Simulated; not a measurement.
**The titanium atom (triplet): density functionals in def2-TZVPP**

Aim: run the titanium atom (triplet) with a set of functionals in one basis and compare levels, spin and time.

Program: an electronic-structure code, Gaussian basis. Level of theory: def2-TZVPP, all electrons in the functionals, frozen cores in the correlation of double hybrids and RPA. These are calculated values, not measurements.

To be run: SPW92, PBE, BLYP, revPBE, r2SCAN, B97M-V, PBE0, B3LYP, r2SCANh, r2SCAN0, BHLYP, CAM-B3LYP, wB97X-V, wB97M-V, HSE06, B2PLYP, PBE-QIDH, RPA-PBE.

8 further runs of the same task are left out: 8 for a known fault of the program.

## (1) The atom

A free atom, in its lowest state of this spin that the program finds.

1 atom, charge 0, spin multiplicity 3.

No dispersion term is added; B97M-V, wB97X-V, wB97M-V hold VV10 nonlocal correlation. B3LYP takes the VWN-RPA correlation. HSE06 is the plane-wave form.

## (2) SPW92 (unrestricted)

Input file in.yaml:

```yaml
crystal:
  periodic: [false, false, false]
  atoms:
    - {symbol: Ti, position_ang: [0.000000, 0.000000, 0.000000]}
basis:
  gaussian: {orbitals: def2-TZVPP}
magnetization: {spin_polarized: true, initial_magnetization: 2}
hamiltonian: {xc: {name: SPW92}}
```

The run is started by

```console
dft run in.yaml --threads 1 --pin off --events-out ev --progress --plain --max-ram 2393MiB
```

The log of the run:

```text
Functional definition: SPW92
  name "SPW92"
  cite "Dirac, Proc. Camb. Phil. Soc. 26, 376 (1930) doi:10.1017/S0305004100016108"
  cite "Slater, Phys. Rev. 81, 385 (1951) doi:10.1103/PhysRev.81.385"
  cite "Perdew & Wang, Phys. Rev. B 45, 13244 (1992) doi:10.1103/PhysRevB.45.13244"
  exchange = slater_x
  correlation = pw_c
432 factors; their error is unknown
mean field evaluation 1: about -23036.8671 eV, gradient 6.1e1 eV
mean field evaluation 2: about -22993.4580 eV, gradient 1.1e2 eV
mean field evaluation 4: about -23054.2016 eV, gradient 1.4e1 eV
mean field evaluation 8: about -23054.0924 eV, gradient 1.5e1 eV
mean field evaluation 16: about -23055.4843 eV, gradient 3.5e-3 eV
mean field evaluation 32: about -23055.4978 eV, gradient 4.1e-5 eV
mean field evaluation 64: about -23055.4279 eV, gradient 1.8e-6 eV
mean field evaluation 96: about -23055.4279 eV, gradient 3.5e-6 eV
mean field evaluation 128: about -23055.4843 eV, gradient 2.2e-3 eV
mean field evaluation 160: about -23055.4978 eV, gradient 1.4e-4 eV
mean field evaluation 192: about -23055.4913 eV, gradient 1.1e0 eV
mean field -23055.49782586 eV, -847.2739175225 hartree, gradient 3.4e-6 eV, S^2 2.404628; 6 other end points of the search recorded, 0 dependent functions left out
reference -23055.49784950 eV, -847.2739183913 hartree; 12, 10 occupied and 52, 54 virtual orbitals, 432 factors
Total energy: -23055.49784950 eV, -847.2739183913 hartree
```

Wall time 3 s (1 thread of AMD EPYC 9R45, shared host).

From the report: ⟨S²⟩ of the determinant 2.405 (pure triplet: 2.00).

## (3) PBE (unrestricted)

Changes to in.yaml since step 2:

```diff
@@ -7,2 +7,3 @@
 magnetization: {spin_polarized: true, initial_magnetization: 2}
-hamiltonian: {xc: {name: SPW92}}
+hamiltonian: {xc: {name: PBE}}
+output: {orbitals: {seedname: orbitals}}
```

Launched as before.

The log of the run:

```text
Functional definition: PBE
  name "PBE"
  cite "Perdew, Burke & Ernzerhof, Phys. Rev. Lett. 77, 3865 (1996) doi:10.1103/PhysRevLett.77.3865"
  parent pbe
  parameter kappa = 0.804
  parameter beta = 0.06672455060314922
  exchange = pbe_x(kappa = kappa, mu = beta*pi^2/3)
  correlation = pbe_c(beta = beta)
432 factors; their error is unknown
mean field evaluation 1: about -23086.3921 eV, gradient 6.1e1 eV
mean field evaluation 2: about -23043.4963 eV, gradient 1.1e2 eV
mean field evaluation 4: about -23103.9869 eV, gradient 1.4e1 eV
mean field evaluation 8: about -23104.3340 eV, gradient 1.2e1 eV
mean field evaluation 16: about -23105.3762 eV, gradient 1.5e-2 eV
mean field evaluation 32: about -23105.4006 eV, gradient 3.2e-6 eV
mean field evaluation 64: about -23104.5742 eV, gradient 8.6e-1 eV
mean field evaluation 96: about -23105.3021 eV, gradient 4.9e-3 eV
mean field evaluation 128: about -23105.3859 eV, gradient 9.8e-1 eV
mean field evaluation 160: about -23105.3937 eV, gradient 3.1e-1 eV
mean field evaluation 192: about -23105.4006 eV, gradient 1.9e-4 eV
mean field evaluation 224: about -23103.1110 eV, gradient 1.7e1 eV
mean field evaluation 256: about -23105.3530 eV, gradient 2.6e0 eV
mean field evaluation 288: about -23105.4007 eV, gradient 1.0e-1 eV
mean field evaluation 320: about -23105.3762 eV, gradient 2.9e-2 eV
mean field evaluation 352: about -23102.7361 eV, gradient 1.7e1 eV
mean field evaluation 384: about -23105.3770 eV, gradient 2.6e-1 eV
mean field evaluation 416: about -23105.1795 eV, gradient 2.2e0 eV
mean field evaluation 448: about -23105.4008 eV, gradient 2.2e-1 eV
mean field -23105.40059615 eV, -849.1078105054 hartree, gradient 3.8e-6 eV, S^2 2.479135; 31 other end points of the search recorded, 0 dependent functions left out
reference -23105.40062101 eV, -849.1078114191 hartree; 12, 10 occupied and 52, 54 virtual orbitals, 432 factors
Total energy: -23105.40062101 eV, -849.1078114191 hartree
```

Wall time 13 s (1 thread of AMD EPYC 9R45, shared host).

From the report: ⟨S²⟩ of the determinant 2.479 (pure triplet: 2.00).

## (4) BLYP (unrestricted)

Changes to in.yaml since step 3:

```diff
@@ -7,3 +7,2 @@
 magnetization: {spin_polarized: true, initial_magnetization: 2}
-hamiltonian: {xc: {name: PBE}}
-output: {orbitals: {seedname: orbitals}}
+hamiltonian: {xc: {name: BLYP}}
```

Launched as before.

The log of the run:

```text
Functional definition: BLYP
  name "BLYP"
  cite "Becke, Phys. Rev. A 38, 3098 (1988) doi:10.1103/PhysRevA.38.3098"
  cite "Lee, Yang & Parr, Phys. Rev. B 37, 785 (1988) doi:10.1103/PhysRevB.37.785"
  parameter beta = 0.0042
  parameter a = 0.04918
  parameter b = 0.132
  parameter c = 0.2533
  parameter d = 0.349
  exchange = b88_x(beta = beta)
  correlation = lyp_c(a = a, b = b, c = c, d = d)
432 factors; their error is unknown
mean field evaluation 1: about -23093.2742 eV, gradient 6.1e1 eV
mean field evaluation 2: about -23049.3236 eV, gradient 1.2e2 eV
mean field evaluation 4: about -23111.1181 eV, gradient 1.3e1 eV
mean field evaluation 8: about -23112.1178 eV, gradient 5.9e0 eV
mean field evaluation 16: about -23112.5064 eV, gradient 4.2e-1 eV
mean field evaluation 32: about -23112.5052 eV, gradient 1.3e-4 eV
mean field evaluation 64: about -23107.0526 eV, gradient 2.7e1 eV
mean field evaluation 96: about -23112.5052 eV, gradient 1.5e-6 eV
mean field evaluation 128: about -23112.5052 eV, gradient 4.9e-3 eV
mean field evaluation 160: about -23112.5162 eV, gradient 1.6e-3 eV
mean field evaluation 192: about -23112.5158 eV, gradient 6.5e-2 eV
mean field evaluation 224: about -23111.6600 eV, gradient 3.4e-2 eV
mean field evaluation 256: about -23111.6600 eV, gradient 8.0e-3 eV
mean field evaluation 288: about -23110.2816 eV, gradient 1.7e1 eV
mean field evaluation 320: about -23112.4789 eV, gradient 6.2e-1 eV
mean field evaluation 352: about -23110.7538 eV, gradient 5.8e0 eV
mean field -23112.51624228 eV, -849.3693056777 hartree, gradient 3.7e-6 eV, S^2 2.341252; 16 other end points of the search recorded, 0 dependent functions left out
reference -23112.51643067 eV, -849.3693126007 hartree; 12, 10 occupied and 52, 54 virtual orbitals, 432 factors
Total energy: -23112.51643067 eV, -849.3693126007 hartree
```

Wall time 9.5 s (1 thread of AMD EPYC 9R45, shared host).

From the report: ⟨S²⟩ of the determinant 2.341 (pure triplet: 2.00).

## (5) revPBE (unrestricted)

Changes to in.yaml since step 4:

```diff
@@ -7,2 +7,2 @@
 magnetization: {spin_polarized: true, initial_magnetization: 2}
-hamiltonian: {xc: {name: BLYP}}
+hamiltonian: {xc: {name: revPBE}}
```

Launched as before.

The log of the run:

```text
Functional definition: revPBE
  name "revPBE"
  cite "Zhang & Yang, Phys. Rev. Lett. 80, 890 (1998) doi:10.1103/PhysRevLett.80.890"
  cite "Perdew, Burke & Ernzerhof, Phys. Rev. Lett. 77, 3865 (1996) doi:10.1103/PhysRevLett.77.3865"
  parameter kappa = 1.245
  parameter beta = 0.06672455060314922
  exchange = pbe_x(kappa = kappa, mu = beta*pi^2/3)
  correlation = pbe_c(beta = beta)
432 factors; their error is unknown
mean field evaluation 1: about -23089.8809 eV, gradient 6.1e1 eV
mean field evaluation 2: about -23046.6847 eV, gradient 1.1e2 eV
mean field evaluation 4: about -23107.4892 eV, gradient 1.4e1 eV
mean field evaluation 8: about -23107.9066 eV, gradient 1.2e1 eV
mean field evaluation 16: about -23108.9087 eV, gradient 2.5e-2 eV
mean field evaluation 32: about -23107.0663 eV, gradient 1.8e1 eV
mean field evaluation 64: about -23108.1717 eV, gradient 1.1e-2 eV
mean field evaluation 96: about -23108.8122 eV, gradient 1.3e0 eV
mean field evaluation 128: about -23108.9227 eV, gradient 9.1e-1 eV
mean field evaluation 160: about -23108.9056 eV, gradient 2.5e0 eV
mean field evaluation 192: about -23106.6049 eV, gradient 1.7e1 eV
mean field evaluation 224: about -23108.9033 eV, gradient 2.4e0 eV
mean field evaluation 256: about -23108.8199 eV, gradient 9.1e-1 eV
mean field evaluation 288: about -23108.9431 eV, gradient 2.8e-2 eV
mean field -23108.94255857 eV, -849.2379752234 hartree, gradient 3.6e-6 eV, S^2 2.543799; 17 other end points of the search recorded, 0 dependent functions left out
reference -23108.94258946 eV, -849.2379763586 hartree; 12, 10 occupied and 52, 54 virtual orbitals, 432 factors
Total energy: -23108.94258946 eV, -849.2379763586 hartree
```

Run time: 9.5 s. Hardware: 1 thread of AMD EPYC 9R45, shared host.

From the report: ⟨S²⟩ of the determinant 2.544 (pure triplet: 2.00). The determinant is far from a pure spin state, so its energy mixes those of several spin states (harmless only where they are near-degenerate, as at dissociation).

## (6) r2SCAN (unrestricted)

Changes to in.yaml since step 5:

```diff
@@ -7,2 +7,2 @@
 magnetization: {spin_polarized: true, initial_magnetization: 2}
-hamiltonian: {xc: {name: revPBE}}
+hamiltonian: {xc: {name: r2SCAN}}
```

Same command.

The log of the run:

```text
Functional definition: r2SCAN
  name "r2SCAN"
  cite "Furness, Kaplan, Ning, Perdew & Sun, J. Phys. Chem. Lett. 11, 8208 (2020) doi:10.1021/acs.jpclett.0c02405"
  cite "Furness, Kaplan, Ning, Perdew & Sun, J. Phys. Chem. Lett. 11, 9248 (2020) doi:10.1021/acs.jpclett.0c03077"
  parent r2scan
  parameter k0 = 0.174
  parameter k1 = 0.065
  parameter a1 = 4.9479
  exchange = r2scan_x(k0 = k0, k1 = k1, a1 = a1)
  correlation = r2scan_c
432 factors; their error is unknown
mean field evaluation 1: about -23092.2090 eV, gradient 5.9e1 eV
mean field evaluation 2: about -23054.8203 eV, gradient 1.1e2 eV
mean field evaluation 4: about -23110.1390 eV, gradient 9.5e0 eV
mean field evaluation 8: about -23110.6859 eV, gradient 4.7e-1 eV
mean field evaluation 16: about -23110.6875 eV, gradient 3.0e-3 eV
mean field evaluation 32: about -23110.7306 eV, gradient 1.0e-4 eV
mean field evaluation 64: about -23110.5995 eV, gradient 4.2e-6 eV
mean field evaluation 96: about -23110.4266 eV, gradient 4.0e0 eV
mean field evaluation 128: about -23108.7231 eV, gradient 1.6e1 eV
mean field evaluation 160: about -23110.7305 eV, gradient 4.1e-6 eV
mean field evaluation 192: about -23108.4857 eV, gradient 1.6e1 eV
mean field evaluation 224: about -23110.0396 eV, gradient 2.5e0 eV
mean field evaluation 256: about -23110.7306 eV, gradient 7.3e-5 eV
mean field evaluation 288: about -23110.2913 eV, gradient 6.9e0 eV
mean field evaluation 320: about -23110.1776 eV, gradient 5.4e0 eV
mean field evaluation 352: about -23110.7305 eV, gradient 2.4e-4 eV
mean field evaluation 384: about -23109.0833 eV, gradient 1.2e1 eV
mean field evaluation 416: about -23110.6484 eV, gradient 3.3e0 eV
mean field evaluation 448: about -23110.7305 eV, gradient 7.0e-6 eV
mean field evaluation 480: about -23110.7306 eV, gradient 2.7e-4 eV
mean field evaluation 512: about -23110.6836 eV, gradient 2.3e0 eV
mean field evaluation 544: about -23110.4209 eV, gradient 2.4e0 eV
mean field evaluation 576: about -23110.7305 eV, gradient 1.7e-5 eV
mean field -23110.73060858 eV, -849.3036848494 hartree, gradient 8.2e-6 eV, S^2 2.557849; 48 other end points of the search recorded, 0 dependent functions left out
reference -23110.73063349 eV, -849.3036857649 hartree; 12, 10 occupied and 52, 54 virtual orbitals, 432 factors
Total energy: -23110.73063349 eV, -849.3036857649 hartree
```

Run time: 35 s. Hardware: 1 thread of AMD EPYC 9R45, shared host.

From the report: ⟨S²⟩ of the determinant 2.558 (pure triplet: 2.00). The determinant is far from a pure spin state, so its energy mixes those of several spin states (harmless only where they are near-degenerate, as at dissociation).

## (7) B97M-V (unrestricted)

Changes to in.yaml since step 6:

```diff
@@ -7,2 +7,2 @@
 magnetization: {spin_polarized: true, initial_magnetization: 2}
-hamiltonian: {xc: {name: r2SCAN}}
+hamiltonian: {xc: {name: B97M-V}}
```

Same command.

The log of the run:

```text
Functional definition: B97M-V
  name "B97M-V"
  cite "Mardirossian & Head-Gordon, J. Chem. Phys. 142, 074111 (2015) doi:10.1063/1.4907719"
  cite "Becke, J. Chem. Phys. 107, 8554 (1997) doi:10.1063/1.475007"
  cite "Vydrov & Van Voorhis, J. Chem. Phys. 133, 244103 (2010) doi:10.1063/1.3521275"
  # Of w^i u^j: cxij and so on, Table III.
  parameter cx00 = 1.000
  parameter cx01 = 1.308
  parameter cx02 = 1.901
  parameter cx10 = 0.416
  parameter cx11 = 3.070
  parameter css00 = 1.000
  parameter css02 = -1.855
  parameter css10 = -5.668
  parameter css32 = -20.497
  parameter css42 = -20.364
  parameter cos00 = 1.000
  parameter cos01 = 1.573
  parameter cos03 = -6.298
  parameter cos10 = 2.535
  parameter cos32 = -6.427
  parameter b = 6.0
  parameter c = 0.01
  gx(w, u) = cx00 + cx01*u + cx02*u^2 + (cx10 + cx11*u)*w
  gss(w, u) = css00 + css02*u^2 + css10*w + (css32*w^3 + css42*w^4)*u^2
  gos(w, u) = cos00 + cos01*u + cos03*u^3 + cos10*w + cos32*w^3*u^2
  exchange = spin_sum(e_x_unif_s*gx(b97_w, b97_u_x))
  correlation = spin_sum(e_c_pw_mod_same_spin*gss(b97_w, b97_u_same))
      + integral(e_c_pw_mod_opposite_spin*gos(b97_w_opposite, b97_u_opposite)) + vv10(b, c)
432 factors; their error is unknown
mean field evaluation 1: about -23087.4514 eV, gradient 5.8e1 eV
mean field evaluation 2: about -23049.5764 eV, gradient 1.0e2 eV
mean field evaluation 4: about -23104.0905 eV, gradient 1.3e1 eV
mean field evaluation 8: about -23105.1178 eV, gradient 1.1e1 eV
mean field evaluation 16: about -23105.9532 eV, gradient 1.6e-2 eV
mean field evaluation 32: about -23105.9532 eV, gradient 1.4e-5 eV
mean field evaluation 64: about -23104.9040 eV, gradient 1.2e0 eV
mean field evaluation 96: about -23105.7723 eV, gradient 7.7e-1 eV
mean field evaluation 128: about -23105.9532 eV, gradient 1.0e-2 eV
mean field evaluation 160: about -23105.9532 eV, gradient 2.2e-5 eV
mean field evaluation 192: about -23105.9518 eV, gradient 1.2e-1 eV
mean field evaluation 224: about -23105.9465 eV, gradient 2.3e-1 eV
mean field evaluation 256: about -23102.3570 eV, gradient 3.7e0 eV
mean field evaluation 288: about -23105.9408 eV, gradient 7.6e-1 eV
mean field -23105.95323051 eV, -849.1281194436 hartree, gradient 6.4e-6 eV, S^2 2.004831; 11 other end points of the search recorded, 0 dependent functions left out
reference -23105.95326798 eV, -849.1281208207 hartree; 12, 10 occupied and 52, 54 virtual orbitals, 432 factors
Total energy: -23105.95326798 eV, -849.1281208207 hartree
```

Wall time 33 s (1 thread of AMD EPYC 9R45, shared host).

From the report: ⟨S²⟩ of the determinant 2.005 (pure triplet: 2.00).

## (8) PBE0 (unrestricted)

Changes to in.yaml since step 7:

```diff
@@ -7,2 +7,3 @@
 magnetization: {spin_polarized: true, initial_magnetization: 2}
-hamiltonian: {xc: {name: B97M-V}}
+hamiltonian: {xc: {name: PBE0}}
+output: {orbitals: {seedname: orbitals}}
```

Same command.

The log of the run:

```text
Functional definition: PBE0
  name "PBE0"
  cite "Adamo & Barone, J. Chem. Phys. 110, 6158 (1999) doi:10.1063/1.478522"
  cite "Perdew, Burke & Ernzerhof, Phys. Rev. Lett. 77, 3865 (1996) doi:10.1103/PhysRevLett.77.3865"
  parent pbe
  parameter a = 0.25
  parameter kappa = 0.804
  parameter beta = 0.06672455060314922
  exchange = (1 - a)*pbe_x(kappa = kappa, mu = beta*pi^2/3) + a*exact_x
  correlation = pbe_c(beta = beta)
512 factors; their error is unknown
mean field evaluation 1: about -23099.7103 eV, gradient 3.2e1 eV
mean field evaluation 2: about -23072.5960 eV, gradient 6.7e1 eV
mean field evaluation 4: about -23105.0733 eV, gradient 1.1e1 eV
mean field evaluation 8: about -23106.2083 eV, gradient 1.2e0 eV
mean field evaluation 16: about -23106.3874 eV, gradient 4.4e-2 eV
mean field evaluation 32: about -23106.3887 eV, gradient 2.0e-3 eV
mean field evaluation 64: about -23105.7475 eV, gradient 8.5e0 eV
mean field -23106.38869231 eV, -849.1441223695 hartree, gradient 1.0e-5 eV, S^2 2.003172; 6 other end points of the search recorded, 0 dependent functions left out
reference -23106.38871102 eV, -849.1441230571 hartree; 12, 10 occupied and 52, 54 virtual orbitals, 512 factors
Total energy: -23106.38871102 eV, -849.1441230571 hartree
```

It took 2.2 s on 1 thread of AMD EPYC 9R45, shared host.

From the report: ⟨S²⟩ of the determinant 2.003 (pure triplet: 2.00).

## (9) B3LYP (unrestricted)

Changes to in.yaml since step 8:

```diff
@@ -7,3 +7,2 @@
 magnetization: {spin_polarized: true, initial_magnetization: 2}
-hamiltonian: {xc: {name: PBE0}}
-output: {orbitals: {seedname: orbitals}}
+hamiltonian: {xc: {name: B3LYP}}
```

Launched as before.

The log of the run:

```text
Functional definition: B3LYP
  name "B3LYP"
  cite "Stephens, Devlin, Chabalowski & Frisch, J. Phys. Chem. 98, 11623 (1994) doi:10.1021/j100096a001"
  cite "Becke, Phys. Rev. A 38, 3098 (1988) doi:10.1103/PhysRevA.38.3098"
  cite "Lee, Yang & Parr, Phys. Rev. B 37, 785 (1988) doi:10.1103/PhysRevB.37.785"
  cite "Vosko, Wilk & Nusair, Can. J. Phys. 58, 1200 (1980) doi:10.1139/p80-159"
  parameter a0 = 0.2
  parameter ax = 0.72
  parameter ac = 0.81
  exchange = (1 - a0 - ax)*slater_x + ax*b88_x + a0*exact_x
  correlation = (1 - ac)*vwn_rpa_c + ac*lyp_c
498 factors; their error is unknown
mean field evaluation 1: about -23096.9900 eV, gradient 5.4e1 eV
mean field evaluation 2: about -23057.5196 eV, gradient 1.0e2 eV
mean field evaluation 4: about -23111.8815 eV, gradient 7.8e0 eV
mean field evaluation 8: about -23112.2769 eV, gradient 8.3e-2 eV
mean field evaluation 16: about -23112.2936 eV, gradient 4.8e-2 eV
mean field evaluation 32: about -23107.7715 eV, gradient 6.5e0 eV
mean field evaluation 64: about -23112.3410 eV, gradient 1.1e0 eV
mean field -23112.48049565 eV, -849.3679920130 hartree, gradient 6.1e-6 eV, S^2 2.002343; 9 other end points of the search recorded, 0 dependent functions left out
reference -23112.48063760 eV, -849.3679972297 hartree; 12, 10 occupied and 52, 54 virtual orbitals, 498 factors
Total energy: -23112.48063760 eV, -849.3679972297 hartree
```

Run time: 3.1 s. Hardware: 1 thread of AMD EPYC 9R45, shared host.

From the report: ⟨S²⟩ of the determinant 2.002 (pure triplet: 2.00).

## (10) r2SCANh (unrestricted)

Changes to in.yaml since step 9:

```diff
@@ -7,2 +7,2 @@
 magnetization: {spin_polarized: true, initial_magnetization: 2}
-hamiltonian: {xc: {name: B3LYP}}
+hamiltonian: {xc: {name: r2SCANh}}
```

Same command.

The log of the run:

```text
Functional definition: r2SCANh
  name "r2SCANh"
  cite "Bursch, Neugebauer, Ehlert & Grimme, J. Chem. Phys. 156, 134105 (2022) doi:10.1063/5.0086040"
  cite "Furness, Kaplan, Ning, Perdew & Sun, J. Phys. Chem. Lett. 11, 8208 (2020) doi:10.1021/acs.jpclett.0c02405"
  cite "Furness, Kaplan, Ning, Perdew & Sun, J. Phys. Chem. Lett. 11, 9248 (2020) doi:10.1021/acs.jpclett.0c03077"
  parent r2scan
  parameter a = 0.1
  parameter k0 = 0.174
  parameter k1 = 0.065
  parameter a1 = 4.9479
  exchange = (1 - a)*r2scan_x(k0 = k0, k1 = k1, a1 = a1) + a*exact_x
  correlation = r2scan_c
441 factors; their error is unknown
mean field evaluation 1: about -23093.3706 eV, gradient 5.6e1 eV
mean field evaluation 2: about -23057.6844 eV, gradient 1.0e2 eV
mean field evaluation 4: about -23110.0304 eV, gradient 7.7e0 eV
mean field evaluation 8: about -23110.3794 eV, gradient 8.5e-1 eV
mean field evaluation 16: about -23110.6060 eV, gradient 2.2e-3 eV
mean field evaluation 32: about -23110.3462 eV, gradient 9.4e-1 eV
mean field evaluation 64: about -23110.4683 eV, gradient 6.4e-3 eV
mean field evaluation 96: about -23110.5901 eV, gradient 4.3e-1 eV
mean field evaluation 128: about -23110.4751 eV, gradient 1.7e0 eV
mean field evaluation 160: about -23110.6059 eV, gradient 1.1e-5 eV
mean field -23110.60599233 eV, -849.2991052866 hartree, gradient 2.6e-6 eV, S^2 2.432161; 10 other end points of the search recorded, 0 dependent functions left out
reference -23110.60601457 eV, -849.2991061040 hartree; 12, 10 occupied and 52, 54 virtual orbitals, 441 factors
Total energy: -23110.60601457 eV, -849.2991061040 hartree
```

Run time: 14 s. Hardware: 1 thread of AMD EPYC 9R45, shared host.

From the report: ⟨S²⟩ of the determinant 2.432 (pure triplet: 2.00).

## (11) r2SCAN0 (unrestricted)

Changes to in.yaml since step 10:

```diff
@@ -7,2 +7,2 @@
 magnetization: {spin_polarized: true, initial_magnetization: 2}
-hamiltonian: {xc: {name: r2SCANh}}
+hamiltonian: {xc: {name: r2SCAN0}}
```

Same command.

The log of the run:

```text
Functional definition: r2SCAN0
  name "r2SCAN0"
  cite "Bursch, Neugebauer, Ehlert & Grimme, J. Chem. Phys. 156, 134105 (2022) doi:10.1063/5.0086040"
  cite "Furness, Kaplan, Ning, Perdew & Sun, J. Phys. Chem. Lett. 11, 8208 (2020) doi:10.1021/acs.jpclett.0c02405"
  cite "Furness, Kaplan, Ning, Perdew & Sun, J. Phys. Chem. Lett. 11, 9248 (2020) doi:10.1021/acs.jpclett.0c03077"
  parent r2scan
  parameter a = 0.25
  parameter k0 = 0.174
  parameter k1 = 0.065
  parameter a1 = 4.9479
  exchange = (1 - a)*r2scan_x(k0 = k0, k1 = k1, a1 = a1) + a*exact_x
  correlation = r2scan_c
512 factors; their error is unknown
mean field evaluation 1: about -23103.8578 eV, gradient 3.1e1 eV
mean field evaluation 2: about -23079.1596 eV, gradient 6.4e1 eV
mean field evaluation 4: about -23108.9235 eV, gradient 3.8e0 eV
mean field evaluation 8: about -23109.9576 eV, gradient 3.6e0 eV
mean field evaluation 16: about -23110.4705 eV, gradient 1.9e-2 eV
mean field evaluation 32: about -23110.4734 eV, gradient 1.0e-1 eV
mean field evaluation 64: about -23110.3514 eV, gradient 1.0e0 eV
mean field evaluation 96: about -23110.4502 eV, gradient 4.7e-1 eV
mean field -23110.47350146 eV, -849.2942363370 hartree, gradient 5.5e-6 eV, S^2 2.157773; 13 other end points of the search recorded, 0 dependent functions left out
reference -23110.47351960 eV, -849.2942370037 hartree; 12, 10 occupied and 52, 54 virtual orbitals, 512 factors
Total energy: -23110.47351960 eV, -849.2942370037 hartree
```

Wall time 8.5 s (1 thread of AMD EPYC 9R45, shared host).

From the report: ⟨S²⟩ of the determinant 2.158 (pure triplet: 2.00).

(Part 1 of 2 ends here.)
